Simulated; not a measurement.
**TiPt: stress in a strained cell**

Aim: deform TiPt (equal xx and yy strain of +1 %) and compute stress, forces and field gradients with LAPW, PAW and all-electron datasets made for the crystal.

Program: an electronic-structure code. Level of theory: DFT PBEsol, scalar-relativistic. These are calculated values, not measurements.

## Step 1: The system as given

It takes space group Pm-3m (No. 221, cubic). Conventional cell: a = 3.192 Å, b = 3.192 Å, c = 3.192 Å, α = 90.00°, β = 90.00°, γ = 90.00°. Ti (site symmetry m-3m) has 8 Pt at 2.76 Å as nearest neighbours. Pt (site symmetry m-3m) has 8 Ti at 2.76 Å as nearest neighbours.

Coordinates:

```
Ti Pt
1.0
     3.19200    0.00000    0.00000
     0.00000    3.19200    0.00000
     0.00000    0.00000    3.19200
Ti Pt
1 1
Direct
  0.50000 0.50000 0.50000
  0.00000 0.00000 0.00000
```

Atoms are numbered in the order of the input: Ti1, Pt2.

## Step 2: The deformed structure

Space group Pm-3m before, P4/mmm after.

## Step 3: LAPW, all electrons

Contents of input.yaml:

```yaml
crystal:
  lattice:
    - [3.22392, 0.0, 0.0]
    - [0.0, 3.22392, 0.0]
    - [0.0, 0.0, 3.192]
  atoms:
    - { symbol: Ti, position: [0.5, 0.5, 0.5] }
    - { symbol: Pt, position: [0.0, 0.0, 0.0] }
kpoints:
  mp_grid: { grid: [10, 10, 10] }
  band_path:
    path:
      - [0.0, 0.0, 0.0]
      - [0.0, 0.5, 0.0]
      - [0.5, 0.5, 0.0]
      - [0.0, 0.0, 0.0]
      - [0.0, 0.0, 0.5]
      - [0.0, 0.5, 0.5]
      - [0.5, 0.5, 0.5]
      - [0.0, 0.0, 0.5]
      - [0.0, 0.5, 0.0]
    npoints: 5
scf:
  occupations: { method: fermi_dirac, width: 0.05 }
hamiltonian:
  xc: pbesol
  pseudopotentials: { kind: all_electron, lapw: { basis_error: 0.0005 } }
output:
  forces: true
  stress: true
  eigenvalues: true
```

Launch:

```bash
$ dft run input.yaml --threads 1 --pin off --max-ram 3072MiB --backend cpu --events-out ev --progress --plain --runs-dir out
```

Standard output, shortened:

```text
LAPW: plane waves up to 8.412 Å⁻¹, error target 5.0e-4 eV per atom; small_component_spin mean_spin; Ti in spheres of 1.352 Å, 12 of its electrons in bands, Dirac shells []; Pt in spheres of 1.431 Å, 42 of its electrons in bands, Dirac shells []
[...]
Pseudopotentials: kind: all_electron
Pseudopotential: Ti, LAPW, valence charge 12, Koelling and Harmon's equation, gaussian nucleus
Pseudopotential: Pt, LAPW, valence charge 42, Koelling and Harmon's equation, gaussian nucleus
Functional definition: PBEsol
[...]
Crystal: 2 atoms, lattice volume = 33.177 Å³
Basis set: ecut = 269.6002810306062 eV, 341 PW (Γ), exchange–correlation at level 2
Bands: 33, of which v1, the nominal top of the filled ones, is band 27 counted from 1 (26 counted from 0)
Symmetry: 16 space group operations
Space group: P4/mmm (ITA 123), of the structure as read, at distance tolerance 3.2e-5 Å
k-points: 126 of 1000
[...]
SCF iter   1: F=—  HF=-524028.262906 eV  |F-HF|=—  |Δ(HF+E_count)|=         —  Δρ=4.61e-2  dr2=8.64e-1  ethr=1.60e-3  ⟨swp⟩=2.0  Hψ=26847  notcnv=0
[...]
the basis was enlarged: its passes take 380.6 KiB over the memory plan, 1 of 1 planned eigensolver slots
[...]
SCF iter  10: F=-524027.216761 eV  HF=-524027.216761 eV  |F-HF|=1.16e-8  |Δ(HF+E_count)|=   2.36e-7  Δρ=9.78e-6  dr2=3.07e-8  ethr=2.51e-9  ⟨swp⟩=2.0  Hψ=12389  notcnv=0
[...]
NSCF: frozen V_eff on 41 k-points
SCF converged after 10 iterations
Free energy (F): -524027.216761 eV
[...]
E sigma→0 (E₀):  -524027.206098 eV
Entropy (-TS):   -0.021325 eV (-10.663 meV/atom)
Fermi energy:    20.443677 eV
[...]
--- Forces (eV/Å), atoms counted from 1 ---
  atom   1  Ti    -0.00000000    -0.00000000     0.00000000
  atom   2  Pt    -0.00000000     0.00000000     0.00000000
[...]
--- Stress (GPa, compression-positive) ---
      -11.850537       0.000000       0.000000
        0.000000     -11.850537       0.000000
        0.000000       0.000000     -11.896705
  P = ⅓ Tr σ = -11.8659 GPa (-118.659 kbar)
--- Band table (eV; the first three rows and the last of 126) ---
[...]
```

It took 46 s on 1 thread of Arm Neoverse V2, shared host; peak memory 0.6 GiB.

In short: pressure -11.87 GPa; no gap.

## Step 4: PAW on the default files

Contents of input.yaml:

```yaml
crystal:
  lattice:
    - [3.22392, 0.0, 0.0]
    - [0.0, 3.22392, 0.0]
    - [0.0, 0.0, 3.192]
  atoms:
    - { symbol: Ti, position: [0.5, 0.5, 0.5] }
    - { symbol: Pt, position: [0.0, 0.0, 0.0] }
kpoints:
  mp_grid: { grid: [10, 10, 10] }
scf:
  occupations: { method: fermi_dirac, width: 0.05 }
hamiltonian:
  xc: pbesol
  pseudopotentials: { kind: paw }
output:
  forces: true
  stress: true
  eigenvalues: true
  efg: { contact_densities: true }
```

Launch:

```bash
$ dft run input.yaml --threads 1 --pin off --max-ram 3072MiB --backend cpu --events-out ev --progress --plain --runs-dir out
```

Standard output, shortened:

```text
Pt: output.efg is read without spin–orbit coupling, which moves field gradients at and beside such atoms by some per cent and up to a factor of two; PAW files take it under magnetization.noncollinear and magnetization.spin_orbit
[...]
Pseudopotentials: kind: paw
Pseudopotential: Ti, paw, valence charge 12, recommended cutoff 420 eV (normal)
Pseudopotential: Pt, paw, valence charge 18, recommended cutoff 420 eV (normal)
Functional definition: PBEsol
[...]
Crystal: 2 atoms, lattice volume = 33.177 Å³
Basis set: ecut = 420 eV, 627 PW (Γ), exchange–correlation on 48×48×48 points (8 copies of the dense FFT grid, shifted against one another)
Bands: 19, of which v1, the nominal top of the filled ones, is band 15 counted from 1 (14 counted from 0)
Symmetry: 16 space group operations
Space group: P4/mmm (ITA 123), of the structure as read, at distance tolerance 3.2e-5 Å
k-points: 126 of 1000
[...]
  atom   1  Ti     0.00000000     0.00000000     0.00000000
  atom   2  Pt    -0.00000000    -0.00000000     0.00000000
[...]
--- Stress (GPa, compression-positive) ---
      -11.842728       0.000000       0.000000
        0.000000     -11.842728       0.000000
        0.000000       0.000000     -11.882764
  P = ⅓ Tr σ = -11.8561 GPa (-118.561 kbar)
--- PAW observables at the nuclei: V_zz in 10²¹ V/m², potentials from the cell's mean, atoms counted from 1 ---
  atom   1  Ti V_zz =    -0.081086   η = 0.0000   by run symmetry: allowed
            electrostatic potential = -2536.746962 V   contact ρ = 56641.167076 e/Å³
  atom   2  Pt V_zz =    -0.295634   η = 0.0000   by run symmetry: allowed
            electrostatic potential = -16120.605601 V   contact ρ = 12069544.227744 e/Å³
--- Band table (eV; the first three rows and the last of 126) ---
  k-point 0: bands = ["-80.9921", "-39.6996", "-35.1423", "-35.1423", "-35.1399", "-15.9626", "-15.9626", "-15.9480", "9.2437", "12.3437", "12.3468", "14.8244", "14.8857", "14.8857", "18.3109", "18.3855", "19.8733", "19.8733", "19.8785"]
[...]
```

Wall time 5.2 s (1 thread of Arm Neoverse V2, shared host); peak memory 0.42 GiB.

In short: pressure -11.86 GPa; no gap; Vzz Ti1 -0.08 (η = 0.00), Pt2 -0.30 (η = 0.00) (10²¹ V/m²).

## Step 5: Datasets made for this crystal

Edit input.yaml of step 4 so:

```diff
@@ -14,3 +14,3 @@
   xc: pbesol
-  pseudopotentials: { kind: paw }
+  pseudopotentials: { kind: all_electron, datasets: crystal }
 output:
```

Launch:

```bash
$ dft run input.yaml --threads 1 --pin off --max-ram 3072MiB --backend cpu --events-out ev --progress --plain --runs-dir out
```

Standard output, shortened:

```text
[...]
band count auto-derived: 13 (N_el = 14.0; filled up to band 7; 11 by the electrons, moments and atoms)
Pt: output.efg is read without spin–orbit coupling, which moves field gradients at and beside such atoms by some per cent and up to a factor of two; PAW files take it under magnetization.noncollinear and magnetization.spin_orbit
[...]
Pseudopotentials: kind: all_electron
Pseudopotential: Ti, paw, valence charge 12, recommended cutoff 260 eV (normal), Koelling and Harmon's equation, gaussian nucleus
Pseudopotential: Pt, paw, valence charge 18, recommended cutoff 260 eV (normal), Koelling and Harmon's equation, gaussian nucleus
Functional definition: PBEsol
[...]
Crystal: 2 atoms, lattice volume = 33.177 Å³
Basis set: ecut = 260 eV, 305 PW (Γ), exchange–correlation on 36×36×36 points (8 copies of the dense FFT grid, shifted against one another)
[...]
  atom   1  Ti     0.00000000     0.00000000     0.00000000
  atom   2  Pt     0.00000000     0.00000000     0.00000000
[...]
--- Stress (GPa, compression-positive) ---
      -11.847039       0.000000       0.000000
        0.000000     -11.847039       0.000000
        0.000000       0.000000     -11.893453
  P = ⅓ Tr σ = -11.8625 GPa (-118.625 kbar)
  It holds what live shells' own plane waves past their cutoff add
--- PAW observables at the nuclei: V_zz in 10²¹ V/m², potentials from the cell's mean, atoms counted from 1 ---
  atom   1  Ti V_zz =    -0.088059   η = 0.0000   by run symmetry: allowed
            electrostatic potential = -2535.284425 V   contact ρ = 56688.114158 e/Å³
  atom   2  Pt V_zz =    -0.283260   η = 0.0000   by run symmetry: allowed
            electrostatic potential = -16117.756670 V   contact ρ = 12062410.441990 e/Å³
--- Band table (eV; the first three rows and the last of 126) ---
  k-point 0: bands = ["11.9556", "15.0565", "15.0596", "17.5391", "17.6003", "17.6003", "21.0253", "21.1000", "22.5869", "22.5869", "22.5922"]
[...]
```

Run time: 12 s. Hardware: 1 thread of Arm Neoverse V2, shared host; peak memory 0.54 GiB.

Result: pressure -11.86 GPa; Vzz Ti1 -0.09 (η = 0.00), Pt2 -0.28 (η = 0.00) (10²¹ V/m²).

## Step 6: Side by side

Stress (GPa, compression positive):

| method | xx | yy | zz | yz | xz | xy |
| --- | --- | --- | --- | --- | --- | --- |
| LAPW | -11.85 | -11.85 | -11.90 | 0.00 | 0.00 | 0.00 |
| PAW | -11.84 | -11.84 | -11.88 | 0.00 | 0.00 | 0.00 |
| crystal datasets | -11.85 | -11.85 | -11.89 | 0.00 | 0.00 | 0.00 |

| method | pressure (GPa) | Vzz Ti1 (10²¹ V/m²) | Vzz Pt2 (10²¹ V/m²) | SCF cycles, all passes |
| --- | --- | --- | --- | --- |
| LAPW | -11.87 | – | – | 10 |
| PAW | -11.86 | -0.08 | -0.30 | 6 |
| crystal datasets | -11.86 | -0.09 | -0.28 | 10 |

## Step 7: What came out

```
                                 quantity                                                 value
                                 pressure  LAPW -11.87, PAW -11.86, crystal datasets -11.86 GPa
largest shear or deviatoric stress (LAPW)                                              0.03 GPa
```

**Reading.** The largest part of the stress beyond the pressure is 0.03 GPa in size, in the zz component; the atoms are carried along and not relaxed. No run of the undeformed cell stands beside it, so the pressure holds what the given cell had before the change. PAW: stress within 0.01 GPa of LAPW. Crystal datasets: stress within 0.01 GPa of LAPW. Spin-orbit coupling is left out, though the cell holds Pt; in elements this heavy it can shift bands and gaps by tenths of an eV.
